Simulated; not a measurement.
# (4-tert-butylphenyl)diphenylsulfonium bromide (C₂₂H₂₃BrS): a spread of methods and bases

Aim: run (4-tert-butylphenyl)diphenylsulfonium bromide (C₂₂H₂₃BrS) under a spread of inputs, and see what each costs and gives.

Method: the settings change from run to run; program: unnamed code, Gaussian basis.

**1. The molecule**

The structure was relaxed beforehand with PBE-D4/def2-SVP.

47 atoms, charge 0, spin multiplicity 1.

Atoms are counted from 1 here; the program's logs count them from 0.

Bond lengths: C1–C2 1.540 Å, C1–H24 1.109 Å, C1–H25 1.109 Å, C1–H26 1.109 Å, C2–C3 1.547 Å, C2–C4 1.547 Å, C2–C5 1.537 Å, C3–H27 1.109 Å, C3–H28 1.110 Å, C3–H29 1.109 Å, C4–H30 1.109 Å, C4–H31 1.110 Å, C4–H32 1.109 Å, C5–C6 1.414 Å, C5–C23 1.409 Å, C6–C7 1.399 Å, C6–H33 1.100 Å, C7–C8 1.406 Å and more. Angles: C2–C1–H24 111.9°, C2–C1–H25 109.7°, C2–C1–H26 111.9°, H24–C1–H25 107.5°, H24–C1–H26 108.2°, H25–C1–H26 107.4°, C1–C2–C3 108.4°, C1–C2–C4 108.5°, C1–C2–C5 112.2°, C3–C2–C4 109.6°, C3–C2–C5 109.2°, C4–C2–C5 108.9°, C2–C3–H27 112.0°, C2–C3–H28 110.2°, C2–C3–H29 111.0°, H27–C3–H28 107.6°, H27–C3–H29 107.8°, H28–C3–H29 108.0° and more.

Geometry (Å):

| atom | x (Å) | y (Å) | z (Å) |
| --- | --- | --- | --- |
| C1 | 4.9539 | -0.2977 | -1.4632 |
| C2 | 4.1196 | -0.1962 | -0.1730 |
| C3 | 4.6065 | 1.0343 | 0.6285 |
| C4 | 4.3458 | -1.4809 | 0.6593 |
| C5 | 2.6174 | -0.0492 | -0.4625 |
| C6 | 1.7050 | 0.0813 | 0.6100 |
| C7 | 0.3292 | 0.2159 | 0.3960 |
| C8 | -0.1631 | 0.1942 | -0.9213 |
| S9 | -1.9328 | 0.4133 | -1.2707 |
| C10 | -2.3007 | 1.5279 | 0.1898 |
| C11 | -1.9578 | 2.8752 | -0.0175 |
| C12 | -2.2662 | 3.8277 | 0.9626 |
| C13 | -2.9381 | 3.4392 | 2.1343 |
| C14 | -3.2961 | 2.0958 | 2.3233 |
| C15 | -2.9798 | 1.1305 | 1.3517 |
| C16 | -2.7743 | -1.0727 | -0.6908 |
| C17 | -2.1181 | -2.0841 | 0.0207 |
| C18 | -2.8663 | -3.1868 | 0.4626 |
| C19 | -4.2434 | -3.2624 | 0.2049 |
| C20 | -4.8822 | -2.2339 | -0.5097 |
| C21 | -4.1501 | -1.1322 | -0.9681 |
| C22 | 0.7102 | 0.0660 | -2.0093 |
| C23 | 2.0878 | -0.0431 | -1.7682 |
| H24 | 4.8472 | 0.6066 | -2.0967 |
| H25 | 6.0278 | -0.3996 | -1.2071 |
| H26 | 4.6719 | -1.1818 | -2.0705 |
| H27 | 4.0733 | 1.1388 | 1.5952 |
| H28 | 5.6900 | 0.9435 | 0.8505 |
| H29 | 4.4511 | 1.9701 | 0.0534 |
| H30 | 4.0002 | -2.3783 | 0.1062 |
| H31 | 5.4252 | -1.6091 | 0.8833 |
| H32 | 3.8023 | -1.4486 | 1.6255 |
| H33 | 2.0716 | 0.0848 | 1.6476 |
| H34 | -0.3487 | 0.3439 | 1.2515 |
| H35 | -1.4425 | 3.1757 | -0.9443 |
| H36 | -1.9901 | 4.8818 | 0.8058 |
| H37 | -3.1884 | 4.1890 | 2.8997 |
| H38 | -3.8256 | 1.7887 | 3.2383 |
| H39 | -3.2602 | 0.0787 | 1.5048 |
| H40 | -1.0364 | -2.0288 | 0.2045 |
| H41 | -2.3598 | -3.9969 | 1.0090 |
| H42 | -4.8220 | -4.1308 | 0.5538 |
| H43 | -5.9592 | -2.2956 | -0.7268 |
| H44 | -4.6330 | -0.3391 | -1.5574 |
| H45 | 0.2896 | 0.0053 | -3.0280 |
| H46 | 2.7535 | -0.1360 | -2.6373 |
| Br47 | -1.8440 | -1.1243 | -3.6502 |

**2. revPBE0/def2-TZVP**

This run has multiplicity 3, restricted open-shell orbitals, atoms shaken by 0.03 Å, density fitting with def2-universal-jkfit, the search for lower states set to off.

File in.yaml:

```yaml
crystal:
  periodic: [false, false, false]
  atoms:
    - {symbol: C, position_ang: [4.969364, -0.313257, -1.420060]}
    - {symbol: C, position_ang: [4.100513, -0.190118, -0.182361]}
    - {symbol: C, position_ang: [4.658045, 1.051664, 0.651291]}
    - {symbol: C, position_ang: [4.322134, -1.496244, 0.629766]}
    - {symbol: C, position_ang: [2.608856, -0.090487, -0.485264]}
    - {symbol: C, position_ang: [1.710576, 0.036827, 0.588296]}
    - {symbol: C, position_ang: [0.395864, 0.170298, 0.388599]}
    - {symbol: C, position_ang: [-0.148635, 0.206896, -0.963112]}
    - {symbol: S, position_ang: [-1.915298, 0.428279, -1.266047]}
    - {symbol: C, position_ang: [-2.343985, 1.531648, 0.221256]}
    - {symbol: C, position_ang: [-1.946427, 2.852044, 0.006877]}
    - {symbol: C, position_ang: [-2.273045, 3.769051, 0.932688]}
    - {symbol: C, position_ang: [-2.864980, 3.475443, 2.146938]}
    - {symbol: C, position_ang: [-3.337385, 2.104515, 2.339616]}
    - {symbol: C, position_ang: [-3.010207, 1.135982, 1.393383]}
    - {symbol: C, position_ang: [-2.772549, -1.083132, -0.671151]}
    - {symbol: C, position_ang: [-2.118756, -2.051499, 0.034565]}
    - {symbol: C, position_ang: [-2.839060, -3.217671, 0.454467]}
    - {symbol: C, position_ang: [-4.230252, -3.236469, 0.178899]}
    - {symbol: C, position_ang: [-4.888849, -2.260826, -0.515829]}
    - {symbol: C, position_ang: [-4.178017, -1.115872, -0.955498]}
    - {symbol: C, position_ang: [0.688175, 0.067939, -2.043236]}
    - {symbol: C, position_ang: [2.103657, -0.049514, -1.798631]}
    - {symbol: H, position_ang: [4.838533, 0.574274, -2.094439]}
    - {symbol: H, position_ang: [6.025630, -0.360997, -1.198388]}
    - {symbol: H, position_ang: [4.696913, -1.221189, -2.075784]}
    - {symbol: H, position_ang: [4.091120, 1.127880, 1.578051]}
    - {symbol: H, position_ang: [5.655188, 0.947584, 0.826835]}
    - {symbol: H, position_ang: [4.421291, 2.003710, 0.070975]}
    - {symbol: H, position_ang: [4.036348, -2.336583, 0.128529]}
    - {symbol: H, position_ang: [5.458107, -1.626052, 0.892941]}
    - {symbol: H, position_ang: [3.821110, -1.470537, 1.612553]}
    - {symbol: H, position_ang: [2.090006, 0.052297, 1.669666]}
    - {symbol: H, position_ang: [-0.354574, 0.307305, 1.207256]}
    - {symbol: H, position_ang: [-1.432829, 3.115139, -0.955955]}
    - {symbol: H, position_ang: [-1.983327, 4.858916, 0.787673]}
    - {symbol: H, position_ang: [-3.200974, 4.236617, 2.897647]}
    - {symbol: H, position_ang: [-3.811096, 1.774327, 3.175896]}
    - {symbol: H, position_ang: [-3.290516, 0.080643, 1.496278]}
    - {symbol: H, position_ang: [-1.084027, -2.027089, 0.263970]}
    - {symbol: H, position_ang: [-2.370527, -4.001992, 1.015306]}
    - {symbol: H, position_ang: [-4.813623, -4.141850, 0.564105]}
    - {symbol: H, position_ang: [-5.970235, -2.270884, -0.718667]}
    - {symbol: H, position_ang: [-4.608724, -0.308293, -1.561673]}
    - {symbol: H, position_ang: [0.268275, -0.047404, -3.069570]}
    - {symbol: H, position_ang: [2.745243, -0.126343, -2.667935]}
    - {symbol: Br, position_ang: [-1.845205, -1.175005, -3.686462]}
basis:
  gaussian: {orbitals: def2-TZVP, fitting: {mean_field: def2-universal-jkfit}}
magnetization: {spin_polarized: false, initial_magnetization: 2}
hamiltonian: {xc: {name: revPBE0}}
scf: {lower_state_search: off}
output: {forces: true}
```

Run with:

```
> dft run in.yaml --threads 2 --pin off --events-out ev --progress --plain --max-ram 22528MiB --backend cuda --devices 0, --max-vram 18GiB
```

Log:

```text
Functional definition: revPBE0
  name "revPBE0"
  cite "Zhang & Yang, Phys. Rev. Lett. 80, 890 (1998) doi:10.1103/PhysRevLett.80.890"
  cite "Adamo & Barone, J. Chem. Phys. 110, 6158 (1999) doi:10.1063/1.478522"
  cite "Perdew, Burke & Ernzerhof, Phys. Rev. Lett. 77, 3865 (1996) doi:10.1103/PhysRevLett.77.3865"
  parameter a = 0.25
  parameter kappa = 1.245
  parameter beta = 0.06672455060314922
  exchange = (1 - a)*pbe_x(kappa = kappa, mu = beta*pi^2/3) + a*exact_x
  correlation = pbe_c(beta = beta)
these checks for a lower state are left out or cut short: stability, starts, cluster_reference, orbital_swaps, neighbouring_geometries, increment
2458 factors; integrals over basis functions are off by at most 4.3e-1 eV
mean field evaluation 1: about -104016.1075 eV, gradient 1.3e2 eV
mean field evaluation 2: about -104016.0990 eV, gradient 1.3e2 eV
mean field evaluation 4: about -104034.5195 eV, gradient 8.1e1 eV
mean field evaluation 8: about -104056.5218 eV, gradient 7.4e0 eV
mean field evaluation 16: about -104056.8496 eV, gradient 6.1e-1 eV
mean field evaluation 32: about -104056.8547 eV, gradient 1.9e-6 eV
mean field -104056.85470252 eV, -3824.0188780481 hartree, gradient 1.9e-6 eV, S^2 2.000000; 0 other end points of the search recorded, 0 dependent functions left out
the calculation of the forces begins
reference -104056.85478883 eV, -3824.0188812201 hartree; 104, 102 occupied and 801, 803 virtual orbitals, 2458 factors
Total energy: -104056.85478883 eV, -3824.0188812201 hartree
Atom 0 at     4.969364    -0.313257    -1.420060 Å, force    -0.946465    -0.173690    -2.327558 eV/Å
Atom 1 at     4.100513    -0.190118    -0.182361 Å, force     0.774234    -0.213821     0.726869 eV/Å
Atom 2 at     4.658045     1.051664     0.651291 Å, force    -4.428888     0.458802    -1.872854 eV/Å
Atom 3 at     4.322134    -1.496244     0.629766 Å, force     2.843168     2.458663     2.613671 eV/Å
Atom 4 at     2.608856    -0.090487    -0.485264 Å, force     0.911099     0.558256    -0.546868 eV/Å
Atom 5 at     1.710576     0.036827     0.588296 Å, force     1.474399    -0.125770     1.892057 eV/Å
Atom 6 at     0.395864     0.170298     0.388599 Å, force    -3.336460     0.632252    -0.261653 eV/Å
Atom 7 at    -0.148635     0.206896    -0.963112 Å, force    -1.941870     0.352680     1.011741 eV/Å
Atom 8 at    -1.915298     0.428279    -1.266047 Å, force     2.482473    -0.954563     1.691552 eV/Å
Atom 9 at    -2.343985     1.531648     0.221256 Å, force    -0.333543     0.277787    -0.227897 eV/Å
Atom 10 at    -1.946427     2.852044     0.006877 Å, force     0.253084    -1.722919    -2.122632 eV/Å
Atom 11 at    -2.273045     3.769051     0.932688 Å, force     0.733940     4.009751     1.680426 eV/Å
Atom 12 at    -2.864980     3.475443     2.146938 Å, force    -2.384785    -2.268275     0.891107 eV/Å
Atom 13 at    -3.337385     2.104515     2.339616 Å, force     2.814800     2.213364    -2.565161 eV/Å
Atom 14 at    -3.010207     1.135982     1.393383 Å, force     0.056206     0.074448    -0.957568 eV/Å
Atom 15 at    -2.772549    -1.083132    -0.671151 Å, force    -1.909870     1.577417    -0.100068 eV/Å
Atom 16 at    -2.118756    -2.051499     0.034565 Å, force    -1.048739    -2.636520     0.669336 eV/Å
Atom 17 at    -2.839060    -3.217671     0.454467 Å, force    -0.967790     2.353748    -1.121048 eV/Å
Atom 18 at    -4.230252    -3.236469     0.178899 Å, force     0.233953    -2.883443     1.521580 eV/Å
Atom 19 at    -4.888849    -2.260826    -0.515829 Å, force    -0.267178     2.290401    -1.059592 eV/Å
Atom 20 at    -4.178017    -1.115872    -0.955498 Å, force     1.240725    -1.141592     0.259800 eV/Å
Atom 21 at     0.688175     0.067939    -2.043236 Å, force     2.578207    -0.482336    -1.250264 eV/Å
Atom 22 at     2.103657    -0.049514    -1.798631 Å, force    -2.183087    -0.043846    -0.124926 eV/Å
Atom 23 at     4.838533     0.574274    -2.094439 Å, force     0.104380    -0.576814     0.501082 eV/Å
Atom 24 at     6.025630    -0.360997    -1.198388 Å, force     0.313272    -0.164501     0.290341 eV/Å
Atom 25 at     4.696913    -1.221189    -2.075784 Å, force     0.421568     1.155169     1.063864 eV/Å
Atom 26 at     4.091120     1.127880     1.578051 Å, force     0.189213     0.036921     0.228531 eV/Å
Atom 27 at     5.655188     0.947584     0.826835 Å, force     2.910828    -0.220394     0.528494 eV/Å
Atom 28 at     4.421291     2.003710     0.070975 Å, force     0.543589    -1.092620     0.645777 eV/Å
Atom 29 at     4.036348    -2.336583     0.128529 Å, force    -0.948086    -2.325583    -1.567670 eV/Å
Atom 30 at     5.458107    -1.626052     0.892941 Å, force    -1.850005     0.272655    -0.537113 eV/Å
Atom 31 at     3.821110    -1.470537     1.612553 Å, force     0.011234    -0.006833    -0.365718 eV/Å
Atom 32 at     2.090006     0.052297     1.669666 Å, force    -0.513810    -0.107876    -1.728996 eV/Å
Atom 33 at    -0.354574     0.307305     1.207256 Å, force     1.068950    -0.192749    -0.594478 eV/Å
Atom 34 at    -1.432829     3.115139    -0.955955 Å, force    -0.507836    -0.196201     1.010056 eV/Å
Atom 35 at    -1.983327     4.858916     0.787673 Å, force    -0.313399    -1.409823    -0.038278 eV/Å
Atom 36 at    -3.200974     4.236617     2.897647 Å, force     0.692816    -0.616725    -0.891468 eV/Å
Atom 37 at    -3.811096     1.774327     3.175896 Å, force    -1.433671    -0.487335     2.549760 eV/Å
Atom 38 at    -3.290516     0.080643     1.496278 Å, force    -0.041012     0.509306     0.145774 eV/Å
Atom 39 at    -1.084027    -2.027089     0.263970 Å, force     0.860345     0.353555    -0.002212 eV/Å
Atom 40 at    -2.370527    -4.001992     1.015306 Å, force     0.195687    -0.246801     0.158360 eV/Å
Atom 41 at    -4.813623    -4.141850     0.564105 Å, force     0.758932     1.344541    -0.651418 eV/Å
Atom 42 at    -5.970235    -2.270884    -0.718667 Å, force     0.505419    -0.364431     0.193400 eV/Å
Atom 43 at    -4.608724    -0.308293    -1.561673 Å, force    -0.082631    -0.409568     0.428432 eV/Å
Atom 44 at     0.268275    -0.047404    -3.069570 Å, force     0.656510     0.454057     0.886060 eV/Å
Atom 45 at     2.745243    -0.126343    -2.667935 Å, force     0.043255    -0.049180     0.132428 eV/Å
Atom 46 at    -1.845205    -1.175005    -3.686462 Å, force    -0.233160    -0.269565    -0.805060 eV/Å
Dipole moment:    -0.303159     0.245069     0.689348 e Å
Checks for a lower state left out: stability, starts, cluster_reference, orbital_swaps, neighbouring_geometries, increment
```

Wall time 20 s (1 × H100 (card shared with other runs) with 2 threads of AMD EPYC 7R13, shared host); peak host memory 1.8 GiB.

Largest force 4.830 eV/Å, dipole 3.80 D.

**3. PBE0/def2-SVPD**

Options: multiplicity 3, coordinates scaled by 1.12, density fitting with def2-universal-jkfit, a grid of angular degree 23, finite nuclei, D4 dispersion.

File in.yaml:

```yaml
crystal:
  periodic: [false, false, false]
  atoms:
    - {symbol: C, position_ang: [5.548322, -0.333373, -1.638754]}
    - {symbol: C, position_ang: [4.613972, -0.219793, -0.193777]}
    - {symbol: C, position_ang: [5.159315, 1.158370, 0.703909]}
    - {symbol: C, position_ang: [4.867274, -1.658644, 0.738436]}
    - {symbol: C, position_ang: [2.931489, -0.055106, -0.518048]}
    - {symbol: C, position_ang: [1.909585, 0.091079, 0.683162]}
    - {symbol: C, position_ang: [0.368728, 0.241792, 0.443564]}
    - {symbol: C, position_ang: [-0.182705, 0.217475, -1.031811]}
    - {symbol: S, position_ang: [-2.164707, 0.462861, -1.423193]}
    - {symbol: C, position_ang: [-2.576768, 1.711256, 0.212613]}
    - {symbol: C, position_ang: [-2.192782, 3.220171, -0.019648]}
    - {symbol: C, position_ang: [-2.538172, 4.287012, 1.078150]}
    - {symbol: C, position_ang: [-3.290644, 3.851907, 2.390436]}
    - {symbol: C, position_ang: [-3.691586, 2.347303, 2.602065]}
    - {symbol: C, position_ang: [-3.337383, 1.266151, 1.513860]}
    - {symbol: C, position_ang: [-3.107266, -1.201431, -0.773690]}
    - {symbol: C, position_ang: [-2.372277, -2.334156, 0.023207]}
    - {symbol: C, position_ang: [-3.210207, -3.569193, 0.518123]}
    - {symbol: C, position_ang: [-4.752657, -3.653942, 0.229497]}
    - {symbol: C, position_ang: [-5.468015, -2.502005, -0.570866]}
    - {symbol: C, position_ang: [-4.648164, -1.268104, -1.084310]}
    - {symbol: C, position_ang: [0.795450, 0.073936, -2.250397]}
    - {symbol: C, position_ang: [2.338315, -0.048225, -1.980437]}
    - {symbol: H, position_ang: [5.428897, 0.679374, -2.348316]}
    - {symbol: H, position_ang: [6.751102, -0.447525, -1.351952]}
    - {symbol: H, position_ang: [5.232528, -1.323564, -2.319014]}
    - {symbol: H, position_ang: [4.562133, 1.275448, 1.786615]}
    - {symbol: H, position_ang: [6.372802, 1.056686, 0.952533]}
    - {symbol: H, position_ang: [4.985219, 2.206548, 0.059759]}
    - {symbol: H, position_ang: [4.480209, -2.663701, 0.118902]}
    - {symbol: H, position_ang: [6.076172, -1.802158, 0.989244]}
    - {symbol: H, position_ang: [4.258573, -1.622442, 1.820596]}
    - {symbol: H, position_ang: [2.320190, 0.094995, 1.845263]}
    - {symbol: H, position_ang: [-0.390538, 0.385223, 1.401658]}
    - {symbol: H, position_ang: [-1.615653, 3.556830, -1.057627]}
    - {symbol: H, position_ang: [-2.228857, 5.467561, 0.902482]}
    - {symbol: H, position_ang: [-3.571016, 4.691731, 3.247700]}
    - {symbol: H, position_ang: [-4.284652, 2.003344, 3.626931]}
    - {symbol: H, position_ang: [-3.651387, 0.088117, 1.685321]}
    - {symbol: H, position_ang: [-1.160797, -2.272259, 0.229054]}
    - {symbol: H, position_ang: [-2.642940, -4.476524, 1.130122]}
    - {symbol: H, position_ang: [-5.400650, -4.626547, 0.620220]}
    - {symbol: H, position_ang: [-6.674347, -2.571088, -0.813973]}
    - {symbol: H, position_ang: [-5.189015, -0.379778, -1.744302]}
    - {symbol: H, position_ang: [0.324311, 0.005947, -3.391344]}
    - {symbol: H, position_ang: [3.083925, -0.152313, -2.953740]}
    - {symbol: Br, position_ang: [-2.065303, -1.259246, -4.088234]}
basis:
  gaussian: {orbitals: def2-SVPD, fitting: {mean_field: def2-universal-jkfit}, final_grid: {core_spheres: 8, valence_spheres: 7, degree: 23}, nuclear_model: gaussian}
magnetization: {spin_polarized: true, initial_magnetization: 2}
hamiltonian: {xc: {name: PBE0}, dispersion: d4}
scf: {omitted_lower_state_checks: [starts]}
```

The command is unchanged.

Log:

```text
Functional definition: PBE0
  name "PBE0"
  cite "Adamo & Barone, J. Chem. Phys. 110, 6158 (1999) doi:10.1063/1.478522"
  cite "Perdew, Burke & Ernzerhof, Phys. Rev. Lett. 77, 3865 (1996) doi:10.1103/PhysRevLett.77.3865"
  parent pbe
  parameter a = 0.25
  parameter kappa = 0.804
  parameter beta = 0.06672455060314922
  exchange = (1 - a)*pbe_x(kappa = kappa, mu = beta*pi^2/3) + a*exact_x
  correlation = pbe_c(beta = beta)
these checks for a lower state are left out or cut short: starts
2458 factors; integrals over basis functions are off by at most 3.1e-1 eV
mean field evaluation 1: about -103961.8035 eV, gradient 5.6e1 eV
mean field evaluation 2: about -103905.5061 eV, gradient 1.1e2 eV
mean field evaluation 4: about -103978.2711 eV, gradient 1.6e1 eV
mean field evaluation 8: about -103979.9630 eV, gradient 8.4e-1 eV
mean field evaluation 16: about -103979.9956 eV, gradient 8.7e-2 eV
mean field evaluation 32: about -103980.0041 eV, gradient 9.8e-3 eV
mean field -103980.00411675 eV, -3821.1946711123 hartree, gradient 7.1e-6 eV, S^2 2.057363; 0 other end points of the search recorded, 0 dependent functions left out
reference -103980.00418999 eV, -3821.1946738037 hartree; 104, 102 occupied and 588, 590 virtual orbitals, 2458 factors
Total energy: -103981.44693780 eV, -3821.2476938081 hartree
Checks for a lower state left out: starts
```

Wall time 25 s (1 × H100 (card shared with other runs) with 2 threads of AMD EPYC 7R13, shared host); peak host memory 1.4 GiB.

⟨S²⟩ 2.057.

(Continued in part 2 of 2.)
